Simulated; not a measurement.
# TaN: response to strain

Aim: deform TaN (zz strain of -2 %) and compute stress, forces and field gradients with LAPW, PAW and all-electron datasets made for the crystal.

Computed with an electronic-structure code (DFT PBEsol, scalar-relativistic, unless a step's input says otherwise).

## 1. The system as given

The structure is hexagonal, space group P-6m2 (No. 187). Conventional cell: a = 2.938 Å, b = 2.938 Å, c = 2.883 Å, α = 90.00°, β = 90.00°, γ = 120.00°. Ta (site symmetry -6m2) has 6 N at 2.23 Å as nearest neighbours. N (site symmetry -6m2) is surrounded by 6 Ta at 2.23 Å.

As a file:

```cif
data_structure
_symmetry_space_group_name_H-M 'P 1'
_symmetry_Int_Tables_number 1
_cell_length_a 2.9380
_cell_length_b 2.9380
_cell_length_c 2.8830
_cell_angle_alpha 90.000
_cell_angle_beta 90.000
_cell_angle_gamma 120.000
_cell_volume 21.55
loop_
_atom_site_label
_atom_site_type_symbol
_atom_site_fract_x
_atom_site_fract_y
_atom_site_fract_z
_atom_site_occupancy
Ta1 Ta 0.33333 0.66667 0.50000 1
N1 N 0.00000 0.00000 0.00000 1
```

Atoms are numbered in the order of the input: Ta1, N2.

## 2. After the deformation

Space group P-6m2 before, P-6m2 after.

## 3. LAPW, all electrons

input.yaml

```yaml
crystal:
  lattice:
    - [2.9379988584, 0.0, 0.0]
    - [-1.4689994292, 2.5443816477, 0.0]
    - [0.0, 0.0, 2.82534]
  atoms:
    - { symbol: Ta, position: [0.3333333333, 0.6666666667, 0.5] }
    - { symbol: "N", position: [0.0, 0.0, 0.0] }
kpoints:
  mp_grid: { grid: [12, 12, 10] }
  band_path:
    path:
      - [0.0, 0.0, 0.0]
      - [0.5, 0.0, 0.0]
      - [0.3333333333, 0.3333333333, 0.0]
      - [0.0, 0.0, 0.0]
      - [0.0, 0.0, 0.5]
      - [0.5, 0.0, 0.5]
      - [0.3333333333, 0.3333333333, 0.5]
      - [0.0, 0.0, 0.5]
      - [0.5, 0.0, 0.5]
    npoints: 5
scf:
  occupations: { method: fermi_dirac, width: 0.02 }
hamiltonian:
  xc: pbesol
  pseudopotentials: { kind: all_electron, lapw: { basis_error: 0.0005 } }
output:
  forces: true
  stress: true
  eigenvalues: true
```

Command:

```
> dft run input.yaml --threads 1 --pin off --max-ram 3072MiB --backend cpu --events-out ev --progress --plain --runs-dir out
```

Standard output:

```text
LAPW: plane waves up to 10.055 Å⁻¹, error target 5.0e-4 eV per atom; small_component_spin mean_spin; N in spheres of 0.937 Å, 7 of its electrons in bands, Dirac shells []; Ta in spheres of 1.271 Å, 43 of its electrons in bands, Dirac shells []
Engine: dft
Pseudopotentials: kind: all_electron
Pseudopotential: Ta, LAPW, valence charge 43, Koelling and Harmon's equation, gaussian nucleus
Pseudopotential: N, LAPW, valence charge 7, Koelling and Harmon's equation, gaussian nucleus
Functional definition: PBEsol
  exchange = pbesol_x
  correlation = pbesol_c
Crystal: 2 atoms, lattice volume = 21.121 Å³
Basis set: ecut = 385.1768189032528 eV, 381 PW (Γ), exchange–correlation at level 2
Bands: 30, of which v1, the nominal top of the filled ones, is band 25 counted from 1 (24 counted from 0)
Symmetry: 12 space group operations
Space group: P-6m2 (ITA 187), of the structure as read, at distance tolerance 2.8e-5 Å
k-points: 114 of 1440 (time reversal used)
Non-local potential: Ta, projectors of the file, none
Non-local potential: N, projectors of the file, none
Initial density: superposition of atomic densities (chi_scale 0.1, normalization cell, long waves kept (reshape's long-wave potential 0.00 eV rms))
Initial wavefunctions: plane waves of lowest kinetic energy (no species holds an atomic orbital)
Functional: x = pbesol(κ = 0.804, μ = 0.12345679012345678), c = pbesol(β = 0.046)
iter 1 solved again at ethr=6.11e-3 eV; its pass at ethr=1.00e-1 eV (dr2=3.06e0 eV) is discarded
SCF iter   1: F=—  HF=-425931.917894 eV  |F-HF|=—  |Δ(HF+E_count)|=         —  Δρ=1.14e-1  dr2=3.06e0  ethr=6.11e-3  ⟨swp⟩=2.0  Hψ=21803  notcnv=0
preconditioner: auto → none  [insulator: Δε(μ)=0.047 eV  Ē_g=23.121 eV  σ=0.020 eV  W_gap=0.52  n_scr=8 (ndim 8)  ℏωp=44.3 eV  f_vac=0.000  D(μ)=0.09/eV (n_scr^D=0)  ε∞_Penn≈4.7]
SCF iter   2: F=—  HF=-425931.374363 eV  |F-HF|=—  |Δ(HF+E_count)|=   5.44e-1  Δρ=7.01e-2  dr2=1.23e0  ethr=6.11e-3  ⟨swp⟩=3.0  Hψ=10257  notcnv=0
iter 3 solved again at ethr=9.39e-5 eV; its pass at ethr=2.47e-3 eV (dr2=4.69e-2 eV) is discarded
SCF iter   3: F=—  HF=-425930.642589 eV  |F-HF|=—  |Δ(HF+E_count)|=   7.32e-1  Δρ=1.70e-2  dr2=4.69e-2  ethr=9.39e-5  ⟨swp⟩=2.0  Hψ=18141  notcnv=0
SCF iter   4: F=—  HF=-425930.639528 eV  |F-HF|=—  |Δ(HF+E_count)|=         —  Δρ=2.07e-3  dr2=1.06e-3  ethr=9.39e-5  ⟨swp⟩=2.0  Hψ=10830  notcnv=0
the basis was enlarged: its passes take 2.0 MiB over the memory plan, 1 of 1 planned eigensolver slots
SCF iter   5: F=—  HF=-425930.634915 eV  |F-HF|=—  |Δ(HF+E_count)|=   4.61e-3  Δρ=1.58e-3  dr2=6.93e-4  ethr=2.11e-6  ⟨swp⟩=2.0  Hψ=10263  notcnv=0
SCF iter   6: F=—  HF=-425930.634466 eV  |F-HF|=—  |Δ(HF+E_count)|=   4.49e-4  Δρ=3.58e-4  dr2=1.86e-5  ethr=1.39e-6  ⟨swp⟩=2.0  Hψ=10263  notcnv=0
SCF iter   7: F=—  HF=-425930.634461 eV  |F-HF|=—  |Δ(HF+E_count)|=   4.66e-6  Δρ=4.30e-5  dr2=3.83e-7  ethr=3.72e-8  ⟨swp⟩=2.0  Hψ=10263  notcnv=0
SCF iter   8: F=-425930.634461 eV  HF=-425930.634461 eV  |F-HF|=6.23e-9  |Δ(HF+E_count)|=   1.59e-7  Δρ=5.73e-6  dr2=5.80e-9  ethr=7.67e-10  ⟨swp⟩=2.4  Hψ=10317  notcnv=0
SCF 1 converged in 8 iterations: F = -425930.634461 eV  dr2 = 5.80e-9
NSCF: frozen V_eff on 41 k-points
SCF converged after 8 iterations
Free energy (F): -425930.634461 eV
Harris-Foulkes:  -425930.634461 eV  (|F-HF|=6.23e-9)
Internal energy: -425930.634392 eV  (E = F + TS)
E sigma→0 (E₀):  -425930.634426 eV
Entropy (-TS):   -0.000069 eV (-0.035 meV/atom)
Fermi energy:    25.930211 eV
--- Per-component energies (eV) ---
  E_band       = -4697.413703
  E_kinetic    = 475236.754829
  E_xc         = -8680.431950
  E_electrostatic = -892486.957271  (all electrons and nuclei)
  E_smearing   = -0.000069  (= −TS)
  E_closure    = 0.000000  (closes the sum)
  E_atoms      = -425908.901655  (free atoms, spherical and without spin; not in F)
  Σ components = -425930.634461   (vs F -425930.634461, Δ=0.00e0)
  Basis errors (estimates in eV, not in F): energy 1.7e-4 per atom: plane waves 1.5e-4 (8.1e-5 summed), levels above the bands 7.5e-207, relativity 2.1e-8, radial functions 2.1e-5, core shells 5.4e-7; eigenvalues (radial functions only) 1.7e-6; not estimated: angular momenta, meshes, grids; target (lapw.basis_error) 5.0e-4; muffin-tin radii N 0.937 Å, Ta 1.271 Å
--- Forces (eV/Å), atoms counted from 1 ---
  atom   1  Ta    -0.00000000     0.00000000     0.00000000
  atom   2  N      0.00000000     0.00000000     0.00000000
  max |Σ_I F_I| component: 7.40e-17 eV/Å
--- Stress (GPa, compression-positive) ---
       -1.632645       0.000000       0.000000
        0.000000      -1.632645       0.000000
        0.000000       0.000000      12.411487
  P = ⅓ Tr σ = 3.0487 GPa (30.487 kbar)
--- Band table (eV; the first three rows and the last of 114) ---
  k-point 0: bands = ["-369.3333", "-369.3178", "-369.3178", "-350.3372", "-191.1199", "-191.1199", "-191.0882", "-191.0880", "-191.0880", "-42.4916", "-8.7827", "-8.6004", "-8.6004", "5.7678", "5.7955", "5.7955", "5.7989", "5.7989", "5.8220", "5.8861", "7.9978", "21.0344", "21.0344", "21.5844", "23.0453", "28.0408", "29.6442", "29.6442", "30.0037", "30.0037"]
  k-point 1: bands = ["-369.3333", "-369.3178", "-369.3178", "-350.3372", "-191.1199", "-191.1199", "-191.0882", "-191.0880", "-191.0880", "-42.4854", "-8.8972", "-8.5907", "-8.5907", "5.7724", "5.7929", "5.7929", "5.8031", "5.8031", "5.8152", "5.8861", "8.2154", "20.9363", "21.1219", "21.1219", "23.5771", "28.4042", "28.4278", "28.4278", "30.8092", "30.8092"]
  k-point 2: bands = ["-369.3333", "-369.3178", "-369.3178", "-350.3372", "-191.1199", "-191.1199", "-191.0882", "-191.0880", "-191.0880", "-42.4691", "-9.1871", "-8.5652", "-8.5652", "5.7805", "5.7873", "5.7873", "5.7987", "5.8130", "5.8130", "5.8863", "8.8135", "19.6000", "21.3530", "21.3530", "24.8317", "27.1314", "27.1314", "29.2768", "30.9007", "30.9007"]
  k-point 113: bands = ["-369.3333", "-369.3178", "-369.3178", "-350.3372", "-191.1199", "-191.1199", "-191.0882", "-191.0880", "-191.0880", "-42.3418", "-9.5770", "-9.2094", "-9.1315", "5.7400", "5.7947", "5.7953", "5.8192", "5.8196", "5.8217", "5.8642", "10.0987", "17.3663", "19.1477", "21.9769", "25.5658", "30.3824", "31.0342", "32.8544", "33.6352", "35.6708"]
```

Wall time 36 s (1 thread of Intel Xeon Platinum 8488C (Sapphire Rapids), shared host); peak memory 0.52 GiB.

This run gives: pressure 3.05 GPa; no gap.

## 4. Frozen-core PAW

input.yaml

```yaml
crystal:
  lattice:
    - [2.9379988584, 0.0, 0.0]
    - [-1.4689994292, 2.5443816477, 0.0]
    - [0.0, 0.0, 2.82534]
  atoms:
    - { symbol: Ta, position: [0.3333333333, 0.6666666667, 0.5] }
    - { symbol: "N", position: [0.0, 0.0, 0.0] }
kpoints:
  mp_grid: { grid: [12, 12, 10] }
scf:
  occupations: { method: fermi_dirac, width: 0.02 }
hamiltonian:
  xc: pbesol
  pseudopotentials: { kind: paw }
output:
  forces: true
  stress: true
  eigenvalues: true
  efg: { contact_densities: true }
```

Command:

```
> dft run input.yaml --threads 1 --pin off --max-ram 3072MiB --backend cpu --events-out ev --progress --plain --runs-dir out
```

Standard output:

```text
Ta: output.efg is read without spin–orbit coupling, which moves field gradients at and beside such atoms by some per cent and up to a factor of two; PAW files take it under magnetization.noncollinear and magnetization.spin_orbit
Engine: dft
Pseudopotentials: kind: paw
Pseudopotential: Ta, paw, valence charge 13, recommended cutoff 420 eV (normal)
Pseudopotential: N, paw, valence charge 5, recommended cutoff 420 eV (normal)
Functional definition: PBEsol
  exchange = pbesol_x
  correlation = pbesol_c
Crystal: 2 atoms, lattice volume = 21.121 Å³
Basis set: ecut = 420 eV, 405 PW (Γ), exchange–correlation on 40×40×40 points (8 copies of the dense FFT grid, shifted against one another)
Bands: 13, of which v1, the nominal top of the filled ones, is band 9 counted from 1 (8 counted from 0)
Symmetry: 12 space group operations
Space group: P-6m2 (ITA 187), of the structure as read, at distance tolerance 2.8e-5 Å
k-points: 114 of 1440 (time reversal used)
Non-local potential: Ta, projectors of the file, l = 0: 3, l = 1: 2, l = 2: 2, l = 3: 1
Non-local potential: N, projectors of the file, l = 0: 2, l = 1: 2, l = 2: 1
PAW form: soft (Blöchl's): semilocal exchange-correlation on the pseudo side does not see the compensation charge
PAW frozen core: Ta, regenerated for the run's functional, and the local potential with it (the file was generated under x = pbe(κ = 0.804, μ = 0.2195149727645171), c = pbe(β = 0.06672455060314922))
PAW frozen core: N, regenerated for the run's functional, and the local potential with it (the file was generated under x = pbe(κ = 0.804, μ = 0.2195149727645171), c = pbe(β = 0.06672455060314922))
PAW one-centre angular grid: Ta, 590 points (default); XC on 64 Gauss nodes
PAW one-centre angular grid: N, 110 points (default); XC on 64 Gauss nodes
Initial density: superposition of atomic densities (neutral atoms: chi_scale 0, normalization atom), corrected by the library's trained network
Initial wavefunctions: pseudopotential atomic-orbital guess
Functional: x = pbesol(κ = 0.804, μ = 0.12345679012345678), c = pbesol(β = 0.046)
SCF iter   1: F=—  HF=-10187.643887 eV  |F-HF|=—  |Δ(HF+E_count)|=         —  Δρ=1.77e-2  dr2=6.38e-2  ethr=1.77e-3  ⟨swp⟩=6.1  Hψ=7713  notcnv=0
preconditioner: auto → none  [insulator: Δε(μ)=0.171 eV  Ē_g=11.179 eV  σ=0.020 eV  W_gap=0.88  n_scr=8 (ndim 8)  ℏωp=25.6 eV  f_vac=0.000  D(μ)=0.07/eV (n_scr^D=0)  ε∞_Penn≈6.2]
SCF iter   2: F=—  HF=-10187.631778 eV  |F-HF|=—  |Δ(HF+E_count)|=   1.21e-2  Δρ=5.95e-3  dr2=7.27e-3  ethr=3.54e-4  ⟨swp⟩=2.0  Hψ=2784  notcnv=0
SCF iter   3: F=—  HF=-10187.630455 eV  |F-HF|=—  |Δ(HF+E_count)|=   1.32e-3  Δρ=8.62e-4  dr2=7.21e-5  ethr=4.04e-5  ⟨swp⟩=2.1  Hψ=2345  notcnv=0
SCF iter   4: F=—  HF=-10187.630471 eV  |F-HF|=—  |Δ(HF+E_count)|=   1.61e-5  Δρ=1.34e-4  dr2=1.49e-6  ethr=4.01e-7  ⟨swp⟩=2.3  Hψ=1986  notcnv=0
iter 5 did not close the SCF: its close was put off for the readings that it lacked (scf_convergence_deferred on its scf_iter line)
SCF iter   5: F=-10187.630472 eV  HF=-10187.630472 eV  |F-HF|=1.02e-8  |Δ(HF+E_count)|=   6.01e-7  Δρ=1.59e-5  dr2=1.48e-8  ethr=8.30e-9  ⟨swp⟩=2.7  Hψ=2280  notcnv=0
SCF iter   6: F=-10187.630472 eV  HF=-10187.630472 eV  |F-HF|=1.93e-10  |Δ(HF+E_count)|=   1.26e-8  Δρ=1.71e-6  dr2=4.27e-10  ethr=8.22e-11  ⟨swp⟩=2.0  Hψ=4851  notcnv=0
SCF 1 converged in 6 iterations: F = -10187.630472 eV  dr2 = 4.27e-10
SCF converged after 6 iterations
Free energy (F): -10187.630472 eV
Harris-Foulkes:  -10187.630472 eV  (|F-HF|=1.93e-10)
Internal energy: -10187.630406 eV  (E = F + TS)
E sigma→0 (E₀):  -10187.630439 eV
Entropy (-TS):   -0.000066 eV (-0.033 meV/atom)
Fermi energy:    20.616837 eV
--- Per-component energies (eV) ---
  E_band       = -46.757592
  E_kinetic    = 500.697125
  E_local      = -593.325414  (includes V_loc(G=0)·N_el)
  E_nonlocal   = 62.839105
  E_hartree    = 200.336925
  E_xc         = -278.435611
  E_vxc        = -282.358174  (∫ρ·V_xc dr)
  E_paw        = -8395.621555  (= ΣΔE_a)
  E_vpaw       = -135.284197  (= ΣTr[D̂ρ^β])
  E_aug_tail   = 0.000223  (compensation charges beyond the density's cutoff)
  E_ewald      = -1684.362950
  E_core_change = 0.241745  (= ΣΔE_core)
  E_smearing   = -0.000066  (= −TS)
  E_closure    = 0.000000  (closes the sum)
  Σ components = -10187.630472   (vs F -10187.630472, Δ=0.00e0)
--- Forces (eV/Å), atoms counted from 1 ---
  atom   1  Ta     0.00000000     0.00000000     0.00000000
  atom   2  N      0.00000000     0.00000000     0.00000000
  max |Σ_I F_I| component: 2.59e-16 eV/Å
--- Stress (GPa, compression-positive) ---
       -1.659485       0.000000       0.000000
        0.000000      -1.659485       0.000000
        0.000000       0.000000      12.446056
  P = ⅓ Tr σ = 3.0424 GPa (30.424 kbar)
--- PAW observables at the nuclei: V_zz in 10²¹ V/m², potentials from the cell's mean, atoms counted from 1 ---
  atom   1  Ta V_zz =    +3.378586   η = 0.0000   by run symmetry: allowed
            electrostatic potential = -14501.864216 V   contact ρ = 8144142.230435 e/Å³
  atom   2  N  V_zz =    -0.291861   η = 0.0000   by run symmetry: allowed
            electrostatic potential = -529.518914 V   contact ρ = 1403.859394 e/Å³
--- Band table (eV; the first three rows and the last of 114) ---
  k-point 0: bands = ["-47.7836", "-14.0803", "-13.8918", "-13.8918", "2.6458", "15.7142", "15.7142", "16.2658", "17.7199", "22.7215", "24.3323", "24.3323", "24.6896"]
  k-point 1: bands = ["-47.7773", "-14.1954", "-13.8823", "-13.8823", "2.8669", "15.6154", "15.8012", "15.8012", "18.2540", "23.0854", "23.1160", "23.1160", "25.4954"]
  k-point 2: bands = ["-47.7609", "-14.4866", "-13.8571", "-13.8571", "3.4707", "14.2773", "16.0310", "16.0310", "19.5111", "21.8205", "21.8205", "23.9597", "25.5881"]
  k-point 113: bands = ["-47.6331", "-14.8751", "-14.5029", "-14.4244", "4.7197", "12.0448", "13.8253", "16.6558", "20.2472", "25.0653", "25.7255", "27.5462", "28.3246"]
```

Run time: 3.4 s. Hardware: 1 thread of Intel Xeon Platinum 8488C (Sapphire Rapids), shared host; peak memory 0.43 GiB.

Read from it: pressure 3.04 GPa; no gap; Vzz Ta1 3.38 (η = 0.00), N2 -0.29 (η = 0.00) (10²¹ V/m²).

[end of part 1 of 2]
